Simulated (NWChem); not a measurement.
# B3LYP/def2-TZVP run of S2O (Disulfur monoxide)

Aim: the electronic atomisation energy of S2O (Disulfur monoxide) at B3LYP/def2-TZVP, from 3 runs. 

Program for the calculation: NWChem 7.3.0.

**What was measured.**

NIST CCCBDB quotes, for the gas: dipole moment 1.47 D.

The runs below are set against these values where they give the same quantity.

### 1 Starting point

S2O: 3 atoms, total charge 0, spin state singlet. As SMILES, `O=S=S`. Geometry: relaxed at PBE0-D4/def2-TZVP.

Bond lengths: O1–S2 1.453 Å, S2–S3 1.880 Å. Angles: O1–S2–S3 117.8°.

### 2 The energy at B3LYP/def2-TZVP

a.nw reads:

```
START a
memory stack 880 mb heap 220 mb global 1100 mb
charge 0

GEOMETRY units au noautosym nocenter noautoz
   O    0.85345701   2.27526805   0.93195623
   S    0.99989189  -0.38835762   0.28145581
   S   -1.85333000  -1.88691043  -1.21341204
END

BASIS "ao basis" spherical bse
   * library def2-TZVP
END

DFT
   xc b3lyp
   mult 1
   grid medium
   convergence energy 1e-08
   iterations 100
   mulliken
   noprint "final vectors analysis"
END

TASK dft
```

On the command line:

```bash
$ nwchem a.nw > a.out
```

The log of the run:

```text
[...]
          Wavefunction type:  closed shell.
          No. of atoms     :     3
          No. of electrons :    40
[...]
          Charge           :     0
          Spin multiplicity:     1
[...]
          AO basis - number of functions:   105
[...]
              XC Information
              --------------
                         B3LYP Method XC Potential
                     Hartree-Fock (Exact) Exchange  0.200
                        Slater Exchange Functional  0.800 local
                    Becke 1988 Exchange Functional  0.720 non-local
              Lee-Yang-Parr Correlation Functional  0.810
                  VWN I RPA Correlation Functional  0.190 local
[...]
 d= 0,ls=0.0,diis     1   -871.5614302802 -1.01D+03  1.32D-02  1.58D+00     2.6
[...]
 d= 0,ls=0.0,diis    12   -871.6776596880 -1.17D-10  2.95D-07  2.77D-09    24.0
         Total DFT energy =     -871.677659687957
      One electron energy =    -1485.917338599106
           Coulomb energy =      531.916392926542
    Exchange-Corr. energy =      -60.018438261050
 Nuclear repulsion energy =      142.341724245657
[...]
      Total Density - Mulliken Population Analysis
     ---------------------------------------------
    Atom       Charge   Shell Charges
 -----------   ------   -------------------------------------------------------
    1 O    8     8.35   0.79  1.18  0.62  0.92  0.34  1.86  1.81  0.78  0.00  0.03  0.00
    2 S   16    15.54   2.01  0.47  1.48  1.16  0.70  4.18  1.67  0.90  1.86  0.56  0.19  0.33  0.04
    3 S   16    16.12   2.01  0.47  1.49  1.15  0.78  4.18  1.66  0.94  2.24  1.09  0.03  0.06  0.01
[...]
```

It took 25 s on 1 thread of Intel Xeon Platinum 8259CL at 2.50GHz (Skylake/Cascade Lake), shared host; peak memory 0.11 GiB.

### 3 The O atom, same level

struct.xyz reads:

```xyz
1
Disulfur monoxide
O      0.000000     0.000000     0.000000
```

struct.nw reads:

```
start struct
title "Disulfur monoxide"
memory total 2200 mb
charge 0

geometry noautosym nocenter noautoz
  load struct.xyz
end

basis spherical bse
  O library def2-TZVP
end

dft
  xc b3lyp
  mult 3
  grid medium
  convergence energy 1e-08
  iterations 100
  mulliken
  print low
end

task dft
```

Run the same way, it converges to -75.09628 Eh (log not shown).

### 4 The S atom, same level

mymol.nw reads:

```
start mymol
title "S"
memory stack 880 mb heap 220 mb global 1100 mb

geometry noautosym nocenter noautoz
S        0.000000       0.000000       0.000000
end

basis "ao basis" spherical bse
* library def2-TZVP
end

dft
xc b3lyp
mult 3
grid medium
convergence energy 1e-08
maxiter 100
mulliken
noprint "final vectors analysis"
end

task dft energy
```

On the command line:

```bash
$ nwchem mymol.nw > mymol.out
```

The log of the run:

```text
[...]
          Wavefunction type:  spin polarized.
          No. of atoms     :     1
          No. of electrons :    16
[...]
          Charge           :     0
          Spin multiplicity:     3
[...]
          AO basis - number of functions:    37
[...]
              XC Information
              --------------
                         B3LYP Method XC Potential
                     Hartree-Fock (Exact) Exchange  0.200
                        Slater Exchange Functional  0.800 local
                    Becke 1988 Exchange Functional  0.720 non-local
              Lee-Yang-Parr Correlation Functional  0.810
                  VWN I RPA Correlation Functional  0.190 local
[...]
 d= 0,ls=0.0,diis     1   -398.1151047758 -3.98D+02  6.27D-03  1.13D-01     0.3
[...]
 d= 0,ls=0.0,diis     7   -398.1323742010 -1.72D-10  8.47D-08  4.28D-12     1.5
[...]
         Total DFT energy =     -398.132374200997
      One electron energy =     -549.567047747214
           Coulomb energy =      177.084439227673
    Exchange-Corr. energy =      -25.649765681455
 Nuclear repulsion energy =        0.000000000000
[...]
      Total Density - Mulliken Population Analysis
     ---------------------------------------------
    Atom       Charge   Shell Charges
 -----------   ------   -------------------------------------------------------
    1 S   16    16.00   2.01  0.47  1.49  1.20  0.83  4.18  1.67  0.91  2.07  1.18  0.00  0.00  0.00
     --------------------------------------------
      Spin Density - Mulliken Population Analysis
     --------------------------------------------
    Atom       Charge   Shell Charges
 -----------   ------   -------------------------------------------------------
    1 S   16     2.00   0.00  0.00 -0.00  0.02 -0.02  0.06 -0.04  0.36  1.11  0.51  0.00  0.00  0.00
[...]
      <S2> =      2.0037 (Exact =     2.0000)
[...]
```

It took 2 s on 1 thread of Intel Xeon Platinum 8259CL at 2.50GHz (Skylake/Cascade Lake), shared host; peak memory 0.11 GiB.

### 5 Outcome

Level: B3LYP/def2-TZVP.

| quantity | value |
| --- | --- |
| molecule: total energy | -871.67766 Eh |
| molecule: dipole moment | 1.54 D |
| O atom: total energy | -75.09628 Eh |
| O atom: ⟨S²⟩ | 2.003 |
| S atom: total energy | -398.13237 Eh |
| S atom: ⟨S²⟩ | 2.004 |
| electronic atomisation energy | 8.616 eV |

In words: Taking the molecule apart into free atoms costs 8.62 eV (199 kcal/mol), before zero-point energy and without spin-orbit coupling. At B3LYP/def2-TZVP: Experiment gives 1.47 D for the dipole moment (NIST CCCBDB), so the computed value is 0.07 D (5 %) too high.
